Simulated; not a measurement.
# Be4W3S: one candidate of a structure search, part 3 of 4

The task: take a trial cell of Be4W3S to zero force and stress.

DFT PBE, scalar-relativistic, plane waves, PAW. Earlier steps stand in the parts before.

### Step 4. Final relaxation

The end of the coarse run is made exact in the group found at a tolerance of 0.06 Å and reduced to its primitive cell.

input.yaml reads:

```yaml
crystal:
  lattice:
    - [4.6797201623, 0.0, 0.0]
    - [0.0, 4.6797201623, 0.0]
    - [0.0, 0.0, 4.6797201623]
  atoms:
    - { symbol: Be, position: [0.3460740487, 0.6539259513, 0.6539259513] }
    - { symbol: Be, position: [0.6539259513, 0.6539259513, 0.3460740487] }
    - { symbol: Be, position: [0.6539259513, 0.3460740487, 0.6539259513] }
    - { symbol: Be, position: [0.3460740487, 0.3460740487, 0.3460740487] }
    - { symbol: W, position: [0.0, 0.0, 0.5] }
    - { symbol: W, position: [0.0, 0.5, 0.0] }
    - { symbol: W, position: [0.5, 0.0, 0.0] }
    - { symbol: S, position: [0.0, 0.0, 0.0] }
basis:
  ecutwfc: 420
kpoints:
  mp_grid: { grid: [8, 8, 8] }
hamiltonian:
  xc: pbe
scf:
  occupations: { method: gaussian, width: 0.1 }
output:
  forces: true
  stress: true
  eigenvalues: true
relax:
  adjacent_minimum: "off"
  f_tol: 0.01
  max_steps: 80
  cell: { stress_tol: 0.05 }
```

The run is started by

```bash
$ dft run input.yaml --threads 1 --pin off --max-ram 2048MiB --backend cpu --events-out ev --progress --plain --runs-dir out
```

Standard output:

```text
Warning: RAYON_NUM_THREADS=1 ignored (pool sized by the plan → 1); use --threads N
Engine: dft, aarch64-unknown-linux-gnu
Pseudopotentials: kind: paw
Pseudopotential: Be, paw, valence charge 2, recommended cutoff 420 eV (normal), Be.paw
Pseudopotential: W, paw, valence charge 14, recommended cutoff 420 eV (normal), W.paw
Pseudopotential: S, paw, valence charge 6, recommended cutoff 420 eV (normal), S.paw
Functional definition: PBE
  parameter kappa = 0.804
  parameter beta = 0.06672455060314922
  exchange = pbe_x(kappa = kappa, mu = beta*pi^2/3)
  correlation = pbe_c(beta = beta)
Crystal: 8 atoms, lattice volume = 102.485 Å³
Basis set: ecut = 420 eV, 2007 PW (Γ), exchange–correlation on 64×64×64 points (8 copies of the dense FFT grid, shifted against one another)
Bands: 36, of which v1, the nominal top of the filled ones, is band 28 counted from 1 (27 counted from 0)
Symmetry: 24 space group operations
Space group: P-43m (ITA 215), of the structure as read, at distance tolerance 4.7e-5 Å
k-points: 35 of 512 (time reversal used)
Non-local potential: Be, projectors of the file, l = 0: 2, l = 1: 2, l = 2: 1
Non-local potential: W, projectors of the file, l = 0: 3, l = 1: 2, l = 2: 2, l = 3: 1
Non-local potential: S, projectors of the file, l = 0: 2, l = 1: 2, l = 2: 2
PAW form: soft (Blöchl's): semilocal exchange-correlation on the pseudo side does not see the compensation charge
PAW one-centre angular grid: Be, 110 points (default); XC on 64 Gauss nodes
PAW one-centre angular grid: W, 590 points (default); XC on 64 Gauss nodes
PAW one-centre angular grid: S, 110 points (default); XC on 64 Gauss nodes
Initial density: superposition of atomic densities (neutral atoms: chi_scale 0, normalization atom), corrected by the library's trained network
Initial wavefunctions: pseudopotential atomic-orbital guess
Functional: x = pbe(κ = 0.804, μ = 0.2195149727645171), c = pbe(β = 0.06672455060314922)
SCF iter   1: F=—  HF=-32421.500414 eV  |F-HF|=—  |Δ(HF+E_count)|=         —  Δρ=8.53e-3  dr2=1.20e-1  ethr=1.77e-3  ⟨swp⟩=6.5  Hψ=5759  notcnv=0
preconditioner: auto → Kerker (q_TF=auto, 2.467 Å⁻¹)  [metal: Δε(μ)=0.026 eV  Ē_g=6.306 eV  σ=0.100 eV  W_gap=0.15  n_scr=26 (ndim 8)  ℏωp=20.7 eV  f_vac=0.000  D(μ)=4.64/eV (n_scr^D=32)]
SCF iter   2: F=—  HF=-32421.477817 eV  |F-HF|=—  |Δ(HF+E_count)|=   2.26e-2  Δρ=4.45e-3  dr2=2.85e-2  ethr=2.15e-4  ⟨swp⟩=1.0  Hψ=1540  notcnv=0  defer=1
SCF iter   3: F=—  HF=-32421.473310 eV  |F-HF|=—  |Δ(HF+E_count)|=   4.51e-3  Δρ=8.14e-4  dr2=9.50e-4  ethr=5.09e-5  ⟨swp⟩=2.0  Hψ=1594  notcnv=0  defer=1
SCF iter   4: F=—  HF=-32421.473137 eV  |F-HF|=—  |Δ(HF+E_count)|=   1.73e-4  Δρ=1.47e-4  dr2=1.95e-5  ethr=1.70e-6  ⟨swp⟩=2.0  Hψ=1692  notcnv=0  defer=1
SCF iter   5: F=—  HF=-32421.473421 eV  |F-HF|=—  |Δ(HF+E_count)|=   2.84e-4  Δρ=3.38e-5  dr2=1.24e-6  ethr=3.48e-8  ⟨swp⟩=2.1  Hψ=1738  notcnv=0  defer=1
SCF iter   6: F=-32421.473421 eV  HF=-32421.473421 eV  |F-HF|=7.82e-9  |Δ(HF+E_count)|=   6.74e-8  Δρ=5.13e-6  dr2=2.76e-8  ethr=1.79e-10  ⟨swp⟩=9.9  Hψ=5746  notcnv=0
SCF 1 converged in 6 iterations: F = -32421.473421 eV  dr2 = 2.76e-8
relax step   1: F+E_penalty+E_count = -32421.47342139 eV  Δ(F+E_penalty+E_count) = +0.000e0 eV  max|allowed force component| = 1.351e-2 eV/Å  Δτ_max = 0.0000 Å  P = +0.044 GPa  Ω = 102.485 Å³  (6 SCF iters, dr2 threshold 1.00e-7 eV, accepted)
Crystal: 8 atoms, lattice volume = 102.497 Å³
Initial density: handed on by an earlier stage of this run
Initial wavefunctions: those handed on with the density
iter 1 solved again at ethr=6.52e-8 eV; its pass at ethr=3.10e-3 eV (dr2=3.65e-5 eV) is discarded
SCF iter   1: F=—  HF=-32421.473186 eV  |F-HF|=—  |Δ(HF+E_count)|=         —  Δρ=1.13e-4  dr2=3.69e-5  ethr=6.52e-8  ⟨swp⟩=2.0  Hψ=4617  notcnv=0
preconditioner: auto → Kerker (q_TF=auto, 2.467 Å⁻¹)  [metal: Δε(μ)=0.021 eV  Ē_g=6.342 eV  σ=0.100 eV  W_gap=0.12  n_scr=26 (ndim 8)  ℏωp=20.7 eV  f_vac=0.000  D(μ)=4.64/eV (n_scr^D=32)]
SCF iter   2: F=—  HF=-32421.473463 eV  |F-HF|=—  |Δ(HF+E_count)|=   2.77e-4  Δρ=6.50e-5  dr2=1.25e-5  ethr=6.52e-8  ⟨swp⟩=1.1  Hψ=1264  notcnv=0
SCF iter   3: F=—  HF=-32421.473463 eV  |F-HF|=—  |Δ(HF+E_count)|=   7.33e-7  Δρ=1.03e-5  dr2=2.07e-7  ethr=2.23e-8  ⟨swp⟩=2.0  Hψ=1658  notcnv=0
SCF iter   4: F=—  HF=-32421.473463 eV  |F-HF|=—  |Δ(HF+E_count)|=   7.64e-8  Δρ=1.81e-6  dr2=3.04e-9  ethr=3.69e-10  ⟨swp⟩=2.0  Hψ=1683  notcnv=0
iter 5 did not close the SCF: its close was put off for the readings that it lacked (scf_convergence_deferred on its scf_iter line)
SCF iter   5: F=-32421.473463 eV  HF=-32421.473463 eV  |F-HF|=1.46e-11  |Δ(HF+E_count)|=  4.29e-10  Δρ=3.74e-7  dr2=1.16e-10  ethr=5.44e-12  ⟨swp⟩=2.0  Hψ=1761  notcnv=0
SCF iter   6: F=-32421.473463 eV  HF=-32421.473463 eV  |F-HF|=1.82e-11  |Δ(HF+E_count)|=  7.28e-12  Δρ=7.06e-8  dr2=5.45e-12  ethr=1.00e-12  ⟨swp⟩=1.9  Hψ=2824  notcnv=0
SCF 2 converged in 6 iterations: F = -32421.473463 eV  dr2 = 5.45e-12
relax step   2: F+E_penalty+E_count = -32421.47346339 eV  Δ(F+E_penalty+E_count) = -4.200e-5 eV  max|allowed force component| = 3.924e-3 eV/Å  Δτ_max = 0.0007 Å  P = +0.034 GPa  Ω = 102.497 Å³  energy of the carried Pulay correction = -2.983e-6 eV  (6 SCF iters, dr2 threshold 1.14e-8 eV, accepted)
Initial wavefunctions: pseudopotential atomic-orbital guess (no wavefunctions were taken with the density)
iter 1 solved again at ethr=4.00e-7 eV; its pass at ethr=3.10e-3 eV (dr2=2.24e-4 eV) is discarded
SCF iter   1: F=—  HF=-32421.473179 eV  |F-HF|=—  |Δ(HF+E_count)|=         —  Δρ=3.24e-6  dr2=1.30e-8  ethr=4.00e-7  ⟨swp⟩=3.0  Hψ=8746  notcnv=0
eigensolver tolerance schedule: the retry pair's looser diagonalisation over-reported the residual by 17224.07 of it (diagonalisation noise at an unbounded share of the residual, at the tolerance the schedule requests for it); recorded, not acted on — ethr = c·dr2/N_el stays at c = 1.0e-1
preconditioner: auto → Kerker (q_TF=auto, 2.467 Å⁻¹)  [metal: Δε(μ)=0.020 eV  Ē_g=6.342 eV  σ=0.100 eV  W_gap=0.11  n_scr=26 (ndim 8)  ℏωp=20.7 eV  f_vac=0.000  D(μ)=4.64/eV (n_scr^D=32)]
SCF iter   2: F=—  HF=-32421.473463 eV  |F-HF|=—  |Δ(HF+E_count)|=   2.84e-4  Δρ=1.59e-6  dr2=3.24e-9  ethr=2.32e-11  ⟨swp⟩=3.9  Hψ=3024  notcnv=0
SCF iter   3: F=—  HF=-32421.473463 eV  |F-HF|=—  |Δ(HF+E_count)|=  3.24e-10  Δρ=1.03e-6  dr2=1.35e-9  ethr=5.79e-12  ⟨swp⟩=1.0  Hψ=1260  notcnv=0
SCF iter   4: F=—  HF=-32421.473463 eV  |F-HF|=—  |Δ(HF+E_count)|=  1.42e-10  Δρ=5.39e-7  dr2=3.56e-10  ethr=2.41e-12  ⟨swp⟩=1.0  Hψ=1260  notcnv=0
SCF iter   5: F=—  HF=-32421.473463 eV  |F-HF|=—  |Δ(HF+E_count)|=  2.91e-11  Δρ=3.15e-7  dr2=1.24e-10  ethr=1.00e-12  ⟨swp⟩=1.0  Hψ=1260  notcnv=0
iter 6 did not close the SCF: its close was put off for the readings that it lacked (scf_convergence_deferred on its scf_iter line)
SCF iter   6: F=-32421.473463 eV  HF=-32421.473463 eV  |F-HF|=5.46e-11  |Δ(HF+E_count)|=  1.09e-11  Δρ=2.35e-7  dr2=6.85e-11  ethr=1.00e-12  ⟨swp⟩=1.0  Hψ=1260  notcnv=0
iter 7 did not close the SCF: its close was put off for the readings that it lacked (scf_convergence_deferred on its scf_iter line)
SCF iter   7: F=-32421.473463 eV  HF=-32421.473463 eV  |F-HF|=2.18e-11  |Δ(HF+E_count)|=  1.46e-11  Δρ=1.14e-7  dr2=1.60e-11  ethr=1.00e-12  ⟨swp⟩=1.0  Hψ=1260  notcnv=0
iter 8 did not close the SCF: its close was put off for the readings that it lacked (scf_convergence_deferred on its scf_iter line)
SCF iter   8: F=-32421.473463 eV  HF=-32421.473463 eV  |F-HF|=3.64e-12  |Δ(HF+E_count)|=    0.00e0  Δρ=1.14e-7  dr2=1.61e-11  ethr=1.00e-12  ⟨swp⟩=1.0  Hψ=1260  notcnv=0
iter 9 did not close the SCF: its close was put off for the readings that it lacked (scf_convergence_deferred on its scf_iter line)
SCF iter   9: F=-32421.473463 eV  HF=-32421.473463 eV  |F-HF|=7.28e-12  |Δ(HF+E_count)|=  1.09e-11  Δρ=5.59e-8  dr2=3.81e-12  ethr=1.00e-12  ⟨swp⟩=1.0  Hψ=1260  notcnv=0
SCF iter  10: F=-32421.473463 eV  HF=-32421.473463 eV  |F-HF|=1.82e-11  |Δ(HF+E_count)|=  3.64e-12  Δρ=1.85e-9  dr2=4.21e-15  ethr=1.00e-12  ⟨swp⟩=2.0  Hψ=3224  notcnv=0
SCF 3 converged in 10 iterations: F = -32421.473463 eV  dr2 = 4.21e-15
relax step   3: F+E_penalty+E_count = -32421.47346339 eV  Δ(F+E_penalty+E_count) = -1.091e-11 eV  max|allowed force component| = 3.924e-3 eV/Å  Δτ_max = 0.0000 Å  P = +0.034 GPa  Ω = 102.497 Å³  stress off target by 3.40e-2 GPa  SCF on the basis re-selected at this cell (its energy is not comparable with the rows above)  (10 SCF iters)
basis re-selected at this cell: Δ(F+E_penalty+E_count) = -1.091e-11 eV, ΔP = +0.000 GPa vs the last step (what re-selecting the basis moved, of the pressure what is left beyond the Pulay correction that the steps carried, after the strain that the cell walked since its last selection, with what the two solves' SCF thresholds leave and, on support functions, any second-order correction that the steps lacked; it is no measure of the basis error at this ecutwfc). This SCF's stress stands 3.40e-2 GPa from its target on what of the cell is left free (relax.cell.stress_tol is 5.00e-2 GPa) and its largest allowed force component is 3.92e-3 eV/Å (relax.f_tol is 1.00e-2 eV/Å): within both
SCF converged after 10 iterations
Free energy (F): -32421.473463 eV
Harris-Foulkes:  -32421.473463 eV  (|F-HF|=1.82e-11)
Internal energy: -32421.450262 eV  (E = F + TS)
E sigma→0 (E₀):  -32421.461863 eV
Entropy (-TS):   -0.023201 eV (-2.900 meV/atom)
Fermi energy:    13.834208 eV
--- Per-component energies (eV) ---
  E_band       = -487.355497
  E_kinetic    = 1547.647383
  E_local      = -3285.707086  (includes V_loc(G=0)·N_el)
  E_nonlocal   = 54.949843
  E_hartree    = 1234.788728
  E_xc         = -974.933552
  E_vxc        = -884.594943  (∫ρ·V_xc dr)
  E_paw        = -26528.809641  (= ΣΔE_a)
  E_vpaw       = -389.227992  (= ΣTr[D̂ρ^β])
  E_aug_tail   = -0.000162  (compensation charges beyond the density's cutoff)
  E_ewald      = -4469.385777
  E_smearing   = -0.023201  (= −TS)
  E_closure    = 0.000000  (closes the sum)
  Σ components = -32421.473463   (vs F -32421.473463, Δ=0.00e0)
--- Forces (eV/Å), atoms counted from 1 ---
  atom   1  Be    -0.00392362     0.00392362     0.00392362
  atom   2  Be     0.00392362     0.00392362    -0.00392362
  atom   3  Be     0.00392362    -0.00392362     0.00392362
  atom   4  Be    -0.00392362    -0.00392362    -0.00392362
  atom   5  W      0.00000000     0.00000000     0.00000000
  atom   6  W     -0.00000000     0.00000000     0.00000000
  atom   7  W     -0.00000000     0.00000000     0.00000000
  atom   8  S     -0.00000000     0.00000000     0.00000000
  max |Σ_I F_I| component: 4.80e-17 eV/Å
--- Stress (GPa, compression-positive) ---
        0.034006      -0.000000       0.000000
       -0.000000       0.034006       0.000000
        0.000000       0.000000       0.034006
  P = ⅓ Tr σ = 0.0340 GPa (0.340 kbar)
--- Band table (eV; the first three rows and the last of 35) ---
  k-point 0: bands = ["-59.8388", "-59.8238", "-59.8238", "-24.4545", "-24.4545", "-24.4545", "-23.9923", "-23.9923", "-23.9923", "-23.9863", "-23.9863", "-23.9863", "-2.9415", "6.0863", "8.2239", "8.2239", "8.2239", "9.9457", "9.9457", "10.0350", "10.0350", "10.0350", "11.7059", "12.8642", "12.8642", "12.8642", "13.1977", "13.1977", "14.2484", "14.2484", "14.2484", "16.4098", "16.4098", "16.4098", "16.5650", "17.3628"]
  k-point 1: bands = ["-59.8383", "-59.8243", "-59.8238", "-24.4530", "-24.4529", "-24.4529", "-23.9960", "-23.9931", "-23.9931", "-23.9871", "-23.9871", "-23.9865", "-2.8647", "6.1411", "7.7381", "8.1251", "8.1251", "9.8969", "10.0674", "10.0873", "10.1464", "10.1464", "11.4948", "12.8170", "12.8170", "12.8668", "13.2084", "13.3626", "14.4632", "14.4632", "14.8455", "16.1658", "16.2320", "16.2320", "16.4735", "17.2493"]
  k-point 2: bands = ["-59.8369", "-59.8257", "-59.8238", "-24.4492", "-24.4491", "-24.4491", "-24.0048", "-23.9959", "-23.9959", "-23.9884", "-23.9884", "-23.9872", "-2.6679", "6.0933", "7.0944", "7.9283", "7.9283", "9.4527", "10.0915", "10.3481", "10.3481", "10.4959", "11.4741", "12.8063", "12.8262", "12.8262", "13.2345", "13.5232", "14.9108", "14.9108", "15.2013", "15.8646", "15.8646", "15.9881", "16.4598", "17.1017"]
  k-point 34: bands = ["-59.8287", "-59.8287", "-59.8287", "-24.6580", "-24.3327", "-24.3327", "-24.0802", "-24.0802", "-24.0802", "-23.9238", "-23.9238", "-23.9238", "-1.0343", "4.9679", "4.9679", "4.9679", "7.7375", "10.5660", "10.5660", "10.5660", "11.2963", "11.2963", "11.2963", "12.2927", "12.7895", "12.7895", "12.7895", "13.6053", "13.6053", "16.2723", "16.2723", "16.2723", "16.5685", "16.5685", "16.5685", "19.0009"]
--- Relaxed structure (2 steps of the walk, 2 accepted, 1 SCFs on fresh bases) ---
  F+E_penalty+E_count = -32421.47346339 eV   max|allowed force component| = 3.924e-3 eV/Å   (the final SCF, on the basis selected at the relaxed cell)
  cell:  # Å, volume = 102.4966 Å³
    - [4.67989883074872, 9.629649721936178e-35, -1.6049416203226964e-34]
    - [9.629649721936178e-35, 4.67989883074872, -5.135813185032629e-34]
    - [-1.6049416203226964e-34, -5.135813185032629e-34, 4.67989883074872]
  atoms:
    - { symbol: Be, position: [0.3459883177791969, 0.6540116822208033, 0.6540116822208033] }
    - { symbol: Be, position: [0.6540116822208033, 0.6540116822208033, 0.3459883177791969] }
    - { symbol: Be, position: [0.6540116822208033, 0.3459883177791969, 0.6540116822208033] }
    - { symbol: Be, position: [0.3459883177791969, 0.3459883177791969, 0.3459883177791969] }
    - { symbol: W, position: [1.7147837527253938e-34, 1.448006150586591e-21, 0.5] }
    - { symbol: W, position: [1.1660529518532678e-34, 0.5, -2.896012301173162e-21] }
    - { symbol: W, position: [0.5, 1.4480061505865634e-21, -2.8960123011731584e-21] }
    - { symbol: S, position: [6.3789955601384655e-34, 1.4480061505865705e-21, -2.8960123011731558e-21] }
```

Run time: 67 s. Hardware: 1 thread of Arm Neoverse N1, shared host; peak memory 0.39 GiB.

The steps of the relaxation:

| step | E - E(step 1) (eV/cell) | largest force component (eV/Å) | pressure (GPa) | volume (Å³) |
| --- | --- | --- | --- | --- |
| 1 | 0.0000 | 0.0135 | 0.04 | 102.48 |
| 2 | 0.0000 | 0.0039 | 0.03 | 102.50 |
| 3 | 0.0000 | 0.0039 | 0.03 | 102.50 |

Step 1 is the start. Step 3 repeats the geometry before it on a plane-wave basis chosen anew for that cell, so its energy need not be comparable with the rows above.

|  | before | after | change |
| --- | --- | --- | --- |
| a (Å) | 4.680 | 4.680 | 0.0 % |
| b (Å) | 4.680 | 4.680 | 0.0 % |
| c (Å) | 4.680 | 4.680 | 0.0 % |
| volume (Å³/atom) | 12.81 | 12.81 | 0.0 % |
| shortest distance (Å) | 2.037 | 2.039 | +0.1 % |
| space group (0.01 Å) | P-43m | P-43m | same |

The run keeps the 24 symmetry operations of the start, so it could not have lowered the symmetry.

[end of part 3 of 4]
